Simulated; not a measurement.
# GeI4: what a guessed cell relaxes into, part 2 of 3

Where does this trial cell of GeI4 go when cell and atoms are let free?

DFT PBE, scalar-relativistic, plane waves, PAW. Earlier steps stand in the parts before.

## (3) Rough relaxation on the coarse mesh

File input.yaml:

```yaml
crystal:
  lattice:
    - [1.95707946, 1.12992035, 15.62217227]
    - [-1.95707946, 1.12992035, 15.62217227]
    - [0.0, -2.25984071, 15.62217227]
  atoms:
    - { symbol: Ge, position: [0.0, 0.0, 0.0] }
    - { symbol: I, position: [0.39969799, 0.39969799, 0.39969799] }
    - { symbol: I, position: [0.80008298, 0.80008298, 0.80008298] }
    - { symbol: I, position: [0.19991702, 0.19991702, 0.19991702] }
    - { symbol: I, position: [0.60030201, 0.60030201, 0.60030201] }
basis:
  ecutwfc: 420
kpoints:
  mp_grid: { grid: [6, 6, 6] }
hamiltonian:
  xc: pbe
scf:
  occupations: { method: gaussian, width: 0.1 }
  lower_state_search: "off"
output:
  forces: true
  stress: true
  eigenvalues: true
relax:
  adjacent_minimum: "off"
  f_tol: 0.04
  max_steps: 70
  cell: { stress_tol: 0.4 }
```

Launch:

```
> dft run input.yaml --threads 1 --pin off --max-ram 2560MiB --backend cpu --events-out ev --progress --plain --runs-dir out
```

The program printed:

```text
Warning: RAYON_NUM_THREADS=1 ignored (pool sized by the plan → 1); use --threads N
basis.fft_grid_basis auto: the FFT boxes are laid along the combinations [[1, 0, -1], [0, 1, -1], [0, 0, 1]] of the cell's own vectors, 3.914, 3.914 and 15.785 Å long. The dense box has 27×27×108 points. Along the cell's own vectors, as sized, it would have 108×108×108, 16.00 times as many. Of the 12 symmetry operations that the crystal satisfies within crystal.symmetry.tolerance (time reversal apart; of a slab, those that keep its plane) the dense box along the cell's own vectors carries 12, and the one as laid loses 8 of those. basis.fft_grid_basis: typed keeps the cell's own vectors: state it where this run's energies or levels are differenced outside the engine with another run's, or held beside a run that keeps those vectors.
Engine: dft, aarch64-unknown-linux-gnu
Pseudopotentials: kind: paw
Pseudopotential: Ge, paw, valence charge 14, recommended cutoff 420 eV (normal), Ge.paw
Pseudopotential: I, paw, valence charge 17, recommended cutoff 420 eV (normal), I.paw
Functional definition: PBE
  parameter kappa = 0.804
  parameter beta = 0.06672455060314922
  exchange = pbe_x(kappa = kappa, mu = beta*pi^2/3)
  correlation = pbe_c(beta = beta)
Crystal: 5 atoms, lattice volume = 207.276 Å³
Basis set: ecut = 420 eV, 4109 PW (Γ), FFT grids on a1−a3, a2−a3, a3, exchange–correlation on 54×54×216 points (8 copies of the dense FFT grid, shifted against one another)
Bands: 50, of which v1, the nominal top of the filled ones, is band 41 counted from 1 (40 counted from 0)
Symmetry: 12 space group operations
Space group: R-3m (ITA 166), of the structure as read, at distance tolerance 5.9e-5 Å
k-points: 32 of 216
Non-local potential: Ge, projectors of the file, l = 0: 2, l = 1: 2, l = 2: 3, l = 3: 1
Non-local potential: I, projectors of the file, l = 0: 2, l = 1: 2, l = 2: 2, l = 3: 2
PAW form: soft (Blöchl's): semilocal exchange-correlation on the pseudo side does not see the compensation charge
PAW one-centre angular grid: Ge, 590 points (default); XC on 64 Gauss nodes
PAW one-centre angular grid: I, 590 points (default); XC on 64 Gauss nodes
Initial density: superposition of atomic densities (neutral atoms: chi_scale 0, normalization atom), corrected by the library's trained network
Initial wavefunctions: pseudopotential atomic-orbital guess
Functional: x = pbe(κ = 0.804, μ = 0.2195149727645171), c = pbe(β = 0.06672455060314922)
SCF iter   1: F=—  HF=-34343.452816 eV  |F-HF|=—  |Δ(HF+E_count)|=         —  Δρ=4.64e-3  dr2=1.21e0  ethr=1.77e-3  ⟨swp⟩=9.2  Hψ=6635  notcnv=0  defer=17
preconditioner: auto → LDOS  [metal: Δε(μ)=0.005 eV  Ē_g=8.745 eV  σ=0.100 eV  W_gap=0.03  n_scr=52 (ndim 8)  ℏωp=14.6 eV  f_vac=0.022  D(μ)=8.07/eV (n_scr^D=72)  β→1.0]
SCF iter   2: F=—  HF=-34343.421974 eV  |F-HF|=—  |Δ(HF+E_count)|=   3.08e-2  Δρ=9.54e-4  dr2=5.51e-3  ethr=1.48e-3  ⟨swp⟩=1.0  Hψ=1857  notcnv=0  defer=23
SCF iter   3: F=—  HF=-34343.421653 eV  |F-HF|=—  |Δ(HF+E_count)|=   3.21e-4  Δρ=7.55e-4  dr2=2.48e-3  ethr=6.72e-6  ⟨swp⟩=2.0  Hψ=2808  notcnv=0  defer=29
SCF iter   4: F=—  HF=-34343.421309 eV  |F-HF|=—  |Δ(HF+E_count)|=   3.44e-4  Δρ=2.73e-4  dr2=3.20e-4  ethr=3.02e-6  ⟨swp⟩=2.0  Hψ=2798  notcnv=0  defer=29
SCF iter   5: F=—  HF=-34343.421267 eV  |F-HF|=—  |Δ(HF+E_count)|=   4.15e-5  Δρ=4.77e-5  dr2=1.21e-5  ethr=3.90e-7  ⟨swp⟩=2.0  Hψ=2789  notcnv=0  defer=29
SCF iter   6: F=—  HF=-34343.421330 eV  |F-HF|=—  |Δ(HF+E_count)|=   6.27e-5  Δρ=1.54e-5  dr2=1.94e-6  ethr=1.48e-8  ⟨swp⟩=2.9  Hψ=3074  notcnv=0  defer=29
SCF iter   7: F=-34343.421330 eV  HF=-34343.421330 eV  |F-HF|=1.02e-7  |Δ(HF+E_count)|=   3.51e-7  Δρ=5.23e-6  dr2=9.11e-8  ethr=1.22e-10  ⟨swp⟩=13.0  Hψ=8141  notcnv=0
SCF 1 converged in 7 iterations: F = -34343.421330 eV  dr2 = 9.11e-8
relax step   1: F+E_penalty+E_count = -34343.42133001 eV  Δ(F+E_penalty+E_count) = +0.000e0 eV  max|allowed force component| = 7.582e-1 eV/Å  Δτ_max = 0.0000 Å  P = -3.616 GPa  Ω = 207.276 Å³  (7 SCF iters, dr2 threshold 1.00e-7 eV, accepted)
Crystal: 5 atoms, lattice volume = 190.870 Å³
Basis set: ecut = 420 eV, 3721 PW (Γ), FFT grids on a1−a3, a2−a3, a3, exchange–correlation on 54×54×216 points (8 copies of the dense FFT grid, shifted against one another)
Initial density: handed on by an earlier stage of this run
Initial wavefunctions: those handed on with the density
iter 1 solved again at ethr=1.41e-3 eV; its pass at ethr=3.10e-3 eV (dr2=1.16e0 eV) is discarded
SCF iter   1: F=—  HF=-34344.246899 eV  |F-HF|=—  |Δ(HF+E_count)|=         —  Δρ=6.05e-3  dr2=1.20e0  ethr=1.41e-3  ⟨swp⟩=2.0  Hψ=8098  notcnv=0
preconditioner: auto → LDOS  [metal: Δε(μ)=0.006 eV  Ē_g=8.899 eV  σ=0.100 eV  W_gap=0.03  n_scr=52 (ndim 8)  ℏωp=15.2 eV  f_vac=0.014  D(μ)=5.78/eV (n_scr^D=46)  β→1.0]
SCF iter   2: F=—  HF=-34344.212955 eV  |F-HF|=—  |Δ(HF+E_count)|=   3.39e-2  Δρ=3.54e-3  dr2=2.54e-1  ethr=1.41e-3  ⟨swp⟩=2.7  Hψ=2091  notcnv=0  defer=4
SCF iter   3: F=—  HF=-34344.205134 eV  |F-HF|=—  |Δ(HF+E_count)|=   7.82e-3  Δρ=8.87e-4  dr2=1.58e-3  ethr=3.10e-4  ⟨swp⟩=1.1  Hψ=1720  notcnv=0  defer=8
SCF iter   4: F=—  HF=-34344.204835 eV  |F-HF|=—  |Δ(HF+E_count)|=   2.99e-4  Δρ=2.98e-4  dr2=1.27e-3  ethr=1.92e-6  ⟨swp⟩=3.0  Hψ=3275  notcnv=0  defer=8
SCF iter   5: F=—  HF=-34344.204843 eV  |F-HF|=—  |Δ(HF+E_count)|=   8.10e-6  Δρ=1.24e-4  dr2=1.53e-4  ethr=1.55e-6  ⟨swp⟩=2.0  Hψ=1694  notcnv=0  defer=8
SCF iter   6: F=—  HF=-34344.204905 eV  |F-HF|=—  |Δ(HF+E_count)|=   6.21e-5  Δρ=3.22e-5  dr2=1.14e-5  ethr=1.87e-7  ⟨swp⟩=2.0  Hψ=1688  notcnv=0  defer=8
SCF iter   7: F=—  HF=-34344.204906 eV  |F-HF|=—  |Δ(HF+E_count)|=   1.31e-6  Δρ=9.47e-6  dr2=6.03e-7  ethr=1.39e-8  ⟨swp⟩=2.0  Hψ=1812  notcnv=0  defer=8
SCF iter   8: F=-34344.204906 eV  HF=-34344.204906 eV  |F-HF|=1.42e-8  |Δ(HF+E_count)|=   1.15e-8  Δρ=2.88e-6  dr2=3.33e-8  ethr=6.10e-10  ⟨swp⟩=11.6  Hψ=7029  notcnv=0
SCF 2 converged in 8 iterations: F = -34344.204906 eV  dr2 = 3.33e-8
relax step   2: F+E_penalty+E_count = -34344.20490623 eV  Δ(F+E_penalty+E_count) = -7.836e-1 eV  max|allowed force component| = 1.188e0 eV/Å  Δτ_max = 0.1962 Å  P = -2.908 GPa  Ω = 190.870 Å³  energy of the carried Pulay correction = +1.648e-3 eV  (8 SCF iters, dr2 threshold 5.00e-7 eV, accepted)
Crystal: 5 atoms, lattice volume = 182.440 Å³
Basis set: ecut = 420 eV, 3547 PW (Γ), FFT grids on a1−a3, a2−a3, a3, exchange–correlation on 54×54×216 points (8 copies of the dense FFT grid, shifted against one another)
iter 1 solved again at ethr=8.81e-5 eV; its pass at ethr=3.10e-3 eV (dr2=7.23e-2 eV) is discarded
SCF iter   1: F=—  HF=-34345.043109 eV  |F-HF|=—  |Δ(HF+E_count)|=         —  Δρ=4.76e-3  dr2=7.74e-2  ethr=8.81e-5  ⟨swp⟩=2.7  Hψ=8690  notcnv=0
preconditioner: auto → LDOS  [metal: Δε(μ)=0.004 eV  Ē_g=9.162 eV  σ=0.100 eV  W_gap=0.02  n_scr=46 (ndim 8)  ℏωp=15.6 eV  f_vac=0.017  D(μ)=5.57/eV (n_scr^D=46)  β→1.0]
SCF iter   2: F=—  HF=-34345.045875 eV  |F-HF|=—  |Δ(HF+E_count)|=   2.77e-3  Δρ=2.62e-3  dr2=9.01e-2  ethr=8.81e-5  ⟨swp⟩=3.2  Hψ=2546  notcnv=0
SCF iter   3: F=—  HF=-34345.035642 eV  |F-HF|=—  |Δ(HF+E_count)|=   1.02e-2  Δρ=7.14e-4  dr2=4.60e-3  ethr=8.81e-5  ⟨swp⟩=2.2  Hψ=2021  notcnv=0  defer=4
SCF iter   4: F=—  HF=-34345.035307 eV  |F-HF|=—  |Δ(HF+E_count)|=   3.35e-4  Δρ=1.98e-4  dr2=1.71e-4  ethr=5.62e-6  ⟨swp⟩=2.2  Hψ=2192  notcnv=0  defer=4
SCF iter   5: F=—  HF=-34345.035368 eV  |F-HF|=—  |Δ(HF+E_count)|=   6.05e-5  Δρ=7.13e-5  dr2=2.31e-5  ethr=2.09e-7  ⟨swp⟩=2.2  Hψ=2646  notcnv=0  defer=4
SCF iter   6: F=—  HF=-34345.035367 eV  |F-HF|=—  |Δ(HF+E_count)|=   6.67e-7  Δρ=1.07e-5  dr2=7.17e-7  ethr=2.82e-8  ⟨swp⟩=2.0  Hψ=2729  notcnv=0  defer=4
SCF iter   7: F=-34345.035367 eV  HF=-34345.035367 eV  |F-HF|=6.07e-8  |Δ(HF+E_count)|=   3.10e-8  Δρ=3.86e-6  dr2=5.95e-8  ethr=6.10e-10  ⟨swp⟩=11.2  Hψ=7180  notcnv=0
SCF 3 converged in 7 iterations: F = -34345.035367 eV  dr2 = 5.95e-8
relax step   3: F+E_penalty+E_count = -34345.03536690 eV  Δ(F+E_penalty+E_count) = -8.305e-1 eV  max|allowed force component| = 1.469e0 eV/Å  Δτ_max = 0.1989 Å  P = -1.917 GPa  Ω = 182.440 Å³  energy of the carried Pulay correction = +2.548e-3 eV  (7 SCF iters, dr2 threshold 5.00e-7 eV, accepted)
[... 12 lines left out ...]
relax step   4: F+E_penalty+E_count = -34345.73624177 eV  Δ(F+E_penalty+E_count) = -7.009e-1 eV  max|allowed force component| = 1.133e0 eV/Å  Δτ_max = 0.1950 Å  P = -0.814 GPa  Ω = 178.025 Å³  energy of the carried Pulay correction = +3.036e-3 eV  (7 SCF iters, dr2 threshold 5.00e-7 eV, accepted)
[... 12 lines left out ...]
relax step   5: F+E_penalty+E_count = -34346.15601233 eV  Δ(F+E_penalty+E_count) = -4.198e-1 eV  max|allowed force component| = 3.752e-1 eV/Å  Δτ_max = 0.1978 Å  P = +0.669 GPa  Ω = 176.126 Å³  energy of the carried Pulay correction = +3.249e-3 eV  (7 SCF iters, dr2 threshold 5.00e-7 eV, accepted)
[... 13 lines left out ...]
relax step   6: F+E_penalty+E_count = -34346.34572596 eV  Δ(F+E_penalty+E_count) = -1.897e-1 eV  max|allowed force component| = 1.499e-1 eV/Å  Δτ_max = 0.1535 Å  P = +0.885 GPa  Ω = 187.433 Å³  energy of the carried Pulay correction = +2.010e-3 eV  (8 SCF iters, dr2 threshold 5.00e-7 eV, accepted)
[... 14 lines left out ...]
relax step   7: F+E_penalty+E_count = -34346.34874008 eV  Δ(F+E_penalty+E_count) = -3.014e-3 eV  max|allowed force component| = 2.266e-1 eV/Å  Δτ_max = 0.0586 Å  P = -0.346 GPa  Ω = 197.827 Å³  energy of the carried Pulay correction = +9.326e-4 eV  (9 SCF iters, dr2 threshold 5.00e-7 eV, accepted)
[... 12 lines left out ...]
relax step   8: F+E_penalty+E_count = -34346.36559755 eV  Δ(F+E_penalty+E_count) = -1.686e-2 eV  max|allowed force component| = 2.584e-2 eV/Å  Δτ_max = 0.0857 Å  P = +0.012 GPa  Ω = 197.131 Å³  energy of the carried Pulay correction = +1.003e-3 eV  (7 SCF iters, dr2 threshold 5.00e-7 eV, accepted)
Basis set: ecut = 420 eV, 3825 PW (Γ), FFT grids on a1−a3, a2−a3, a3, exchange–correlation on 60×60×180 points (8 copies of the dense FFT grid, shifted against one another)
Initial wavefunctions: pseudopotential atomic-orbital guess (no wavefunctions were taken with the density)
iter 1 solved again at ethr=1.24e-6 eV; its pass at ethr=3.10e-3 eV (dr2=1.01e-3 eV) is discarded
SCF iter   1: F=—  HF=-34346.308596 eV  |F-HF|=—  |Δ(HF+E_count)|=         —  Δρ=1.25e-3  dr2=1.11e-4  ethr=1.24e-6  ⟨swp⟩=3.0  Hψ=10338  notcnv=0
preconditioner: auto → LDOS  [metal: Δε(μ)=0.009 eV  Ē_g=9.570 eV  σ=0.100 eV  W_gap=0.05  n_scr=44 (ndim 8)  ℏωp=15.0 eV  f_vac=0.087  D(μ)=7.95/eV (n_scr^D=64)  β→1.0]
SCF iter   2: F=—  HF=-34346.365318 eV  |F-HF|=—  |Δ(HF+E_count)|=   5.67e-2  Δρ=1.13e-4  dr2=8.77e-5  ethr=1.35e-7  ⟨swp⟩=2.9  Hψ=2472  notcnv=0
SCF iter   3: F=—  HF=-34346.365182 eV  |F-HF|=—  |Δ(HF+E_count)|=   1.36e-4  Δρ=7.89e-5  dr2=8.63e-6  ethr=1.07e-7  ⟨swp⟩=2.0  Hψ=2220  notcnv=0
SCF iter   4: F=—  HF=-34346.365318 eV  |F-HF|=—  |Δ(HF+E_count)|=   1.36e-4  Δρ=3.00e-5  dr2=2.79e-6  ethr=1.05e-8  ⟨swp⟩=2.1  Hψ=2908  notcnv=0
SCF iter   5: F=—  HF=-34346.365354 eV  |F-HF|=—  |Δ(HF+E_count)|=   3.64e-5  Δρ=1.31e-5  dr2=7.62e-7  ethr=3.40e-9  ⟨swp⟩=2.0  Hψ=2858  notcnv=0
SCF iter   6: F=—  HF=-34346.365354 eV  |F-HF|=—  |Δ(HF+E_count)|=   1.17e-7  Δρ=3.88e-6  dr2=1.51e-7  ethr=9.29e-10  ⟨swp⟩=2.0  Hψ=2867  notcnv=0
SCF iter   7: F=—  HF=-34346.365354 eV  |F-HF|=—  |Δ(HF+E_count)|=   1.15e-8  Δρ=1.45e-6  dr2=1.62e-8  ethr=1.84e-10  ⟨swp⟩=1.8  Hψ=1649  notcnv=0
SCF iter   8: F=-34346.365354 eV  HF=-34346.365354 eV  |F-HF|=2.74e-9  |Δ(HF+E_count)|=   2.08e-9  Δρ=5.59e-7  dr2=2.76e-9  ethr=3.90e-12  ⟨swp⟩=6.2  Hψ=7739  notcnv=0
SCF 9 converged in 8 iterations: F = -34346.365354 eV  dr2 = 2.76e-9
relax step   9: F+E_penalty+E_count = -34346.36535436 eV  Δ(F+E_penalty+E_count) = +2.432e-4 eV  max|allowed force component| = 2.602e-2 eV/Å  Δτ_max = 0.0000 Å  P = +0.013 GPa  Ω = 197.131 Å³  stress off target by 1.09e-1 GPa  SCF on the basis re-selected at this cell (its energy is not comparable with the rows above)  (8 SCF iters)
basis re-selected at this cell: Δ(F+E_penalty+E_count) = +2.432e-4 eV, ΔP = +0.001 GPa vs the last step (what re-selecting the basis moved, of the pressure what is left beyond the Pulay correction that the steps carried, after the strain that the cell walked since its last selection, with what the two solves' SCF thresholds leave and, on support functions, any second-order correction that the steps lacked; it is no measure of the basis error at this ecutwfc). The dense FFT grid was sized anew with the basis: this SCF ran on 30×30×90 points, the steps before it on 27×27×108, so part of this shift can come from that change (see relax.cell in the input reference). This SCF's stress stands 1.09e-1 GPa from its target on what of the cell is left free (relax.cell.stress_tol is 4.00e-1 GPa) and its largest allowed force component is 2.60e-2 eV/Å (relax.f_tol is 4.00e-2 eV/Å): within both
SCF converged after 8 iterations
Free energy (F): -34346.365354 eV
Harris-Foulkes:  -34346.365354 eV  (|F-HF|=2.74e-9)
Internal energy: -34346.325668 eV  (E = F + TS)
E sigma→0 (E₀):  -34346.345511 eV
Entropy (-TS):   -0.039687 eV (-7.937 meV/atom)
Fermi energy:    5.145926 eV
--- Per-component energies (eV) ---
  E_band       = -1759.237206
  E_kinetic    = 860.153078
  E_local      = -11287.793233  (includes V_loc(G=0)·N_el)
  E_nonlocal   = 45.463434
  E_hartree    = 5577.352974
  E_xc         = -584.570869
  E_vxc        = -574.083057  (∫ρ·V_xc dr)
  E_paw        = -21272.955073  (= ΣΔE_a)
  E_vpaw       = -1957.681520  (= ΣTr[D̂ρ^β])
  E_aug_tail   = 0.000240  (compensation charges beyond the density's cutoff)
  E_ewald      = -7683.976218
  E_smearing   = -0.039687  (= −TS)
  E_closure    = 0.000000  (closes the sum)
  Σ components = -34346.365354   (vs F -34346.365354, Δ=0.00e0)
--- Forces (eV/Å), atoms counted from 1 ---
  atom   1  Ge     0.00000000     0.00000000    -0.00000000
  atom   2  I     -0.00000000     0.00000000    -0.00900774
  atom   3  I     -0.00000000     0.00000000    -0.02601877
  atom   4  I      0.00000000    -0.00000000     0.02601877
  atom   5  I      0.00000000    -0.00000000     0.00900774
  max |Σ_I F_I| component: 3.47e-18 eV/Å
--- Stress (GPa, compression-positive) ---
       -0.035864       0.000000       0.000000
        0.000000      -0.035864      -0.000000
        0.000000      -0.000000       0.109387
  P = ⅓ Tr σ = 0.0126 GPa (0.126 kbar)
--- Band table (eV; the first three rows and the last of 32) ---
  k-point 0: bands = ["-39.5224", "-39.5223", "-39.5161", "-39.5161", "-39.5160", "-39.5160", "-39.4978", "-39.4978", "-39.4978", "-39.4978", "-39.3681", "-39.3669", "-39.3465", "-39.3465", "-39.3417", "-39.3417", "-39.2784", "-39.2784", "-39.2782", "-39.2782", "-19.4230", "-19.4230", "-19.4223", "-19.4200", "-19.4200", "-7.9876", "-7.3544", "-7.3171", "-6.2027", "-2.0101", "2.3245", "2.7731", "3.8465", "3.8465", "4.0742", "4.0742", "4.5353", "4.5353", "4.5542", "5.1062", "5.3452", "5.3452", "7.2280", "7.5988", "7.5988", "10.9886", "11.3892", "11.6185", "12.5067", "12.5067"]
  k-point 1: bands = ["-39.5223", "-39.5222", "-39.5162", "-39.5161", "-39.5160", "-39.5160", "-39.4978", "-39.4978", "-39.4976", "-39.4976", "-39.3680", "-39.3669", "-39.3466", "-39.3463", "-39.3419", "-39.3416", "-39.2786", "-39.2784", "-39.2780", "-39.2778", "-19.4238", "-19.4228", "-19.4219", "-19.4201", "-19.4195", "-7.8137", "-7.2294", "-7.1991", "-6.1740", "-2.0759", "2.1740", "2.7030", "2.8190", "3.2412", "3.3763", "3.7257", "4.0771", "4.2848", "4.5950", "5.0061", "5.3268", "5.4218", "7.5091", "7.8828", "8.1697", "11.0808", "11.7988", "11.9211", "12.2264", "12.3959"]
  k-point 2: bands = ["-39.5220", "-39.5220", "-39.5163", "-39.5162", "-39.5162", "-39.5160", "-39.4978", "-39.4978", "-39.4972", "-39.4972", "-39.3677", "-39.3670", "-39.3469", "-39.3458", "-39.3425", "-39.3413", "-39.2787", "-39.2783", "-39.2778", "-39.2772", "-19.4254", "-19.4227", "-19.4215", "-19.4198", "-19.4182", "-7.3867", "-7.0120", "-6.8691", "-6.1640", "-2.3946", "1.2554", "2.0717", "2.2922", "2.5873", "2.8202", "3.3593", "3.7806", "3.9695", "4.0809", "4.2564", "5.1979", "5.2072", "7.7964", "8.2114", "8.4204", "10.1208", "11.1817", "12.0003", "12.3455", "13.1276"]
  k-point 31: bands = ["-39.5224", "-39.5223", "-39.5161", "-39.5161", "-39.5160", "-39.5160", "-39.4978", "-39.4978", "-39.4978", "-39.4978", "-39.3681", "-39.3669", "-39.3465", "-39.3465", "-39.3417", "-39.3417", "-39.2784", "-39.2784", "-39.2782", "-39.2782", "-19.4230", "-19.4230", "-19.4223", "-19.4200", "-19.4200", "-7.9835", "-7.4253", "-7.2435", "-6.2111", "-2.0025", "2.0689", "3.3514", "3.8454", "3.8454", "3.9756", "4.0772", "4.0772", "4.5316", "4.5316", "5.3478", "5.3478", "5.3868", "7.1785", "7.5969", "7.5969", "11.2373", "11.3355", "11.6674", "12.1401", "12.4938"]
--- Relaxed structure (8 steps of the walk, 8 accepted, 1 SCFs on fresh bases) ---
  F+E_penalty+E_count = -34346.36535436 eV   max|allowed force component| = 2.602e-2 eV/Å   (the final SCF, on the basis selected at the relaxed cell)
  cell:  # Å, volume = 197.1312 Å³
    - [2.0730657642303165, 1.1968850756134808, 13.241543165604558]
    - [-2.0730657642303165, 1.1968850756134808, 13.241543165604558]
    - [2.0492947281965165e-33, -2.3937701554650297, 13.241543165221486]
  atoms:
    - { symbol: Ge, position: [-5.940768312207529e-19, -5.9407683122075265e-19, -5.9407683074635075e-19] }
    - { symbol: I, position: [0.3790897902252535, 0.3790897902252535, 0.3790897902252536] }
    - { symbol: I, position: [0.8016256038733999, 0.8016256038733999, 0.8016256038733995] }
    - { symbol: I, position: [0.19837439612660046, 0.19837439612660046, 0.19837439612660043] }
    - { symbol: I, position: [0.6209102097747468, 0.6209102097747468, 0.6209102097747465] }
```

Run time: 2.4 min. Hardware: 1 thread of Arm Neoverse V2, shared host; peak memory 0.58 GiB.

Step by step:

```csv
step,E - E(step 1) (eV/cell),largest force component (eV/Å),pressure (GPa),volume (Å³)
1,0.0000,0.7582,-3.62,207.28
2,-0.7836,1.1881,-2.91,190.87
3,-1.6140,1.4691,-1.92,182.44
4,-2.3149,1.1333,-0.81,178.03
5,-2.7347,0.3752,0.67,176.13
6,-2.9244,0.1499,0.89,187.43
7,-2.9274,0.2266,-0.35,197.83
8,-2.9443,0.0258,0.01,197.13
9,-2.9440,0.0260,0.01,197.13
```

Step 1 is the start. Step 9 repeats the geometry before it on a plane-wave basis chosen anew for that cell, so its energy need not be comparable with the rows above.

Lengths and angles in the start's conventional setting:

|  | before | after | change |
| --- | --- | --- | --- |
| a (Å) | 3.914 | 4.146 | +5.9 % |
| b (Å) | 3.914 | 4.146 | +5.9 % |
| c (Å) | 46.867 | 39.725 | -15.2 % |
| volume (Å³/atom) | 41.46 | 39.43 | -4.9 % |
| shortest distance (Å) | 3.845 | 3.006 | -21.8 % |
| space group (0.01 Å) | R-3m | R-3m | same |

Forces and stress were held to the start's 12 operations: a distortion of lower symmetry was not tested.

[end of part 2 of 3]
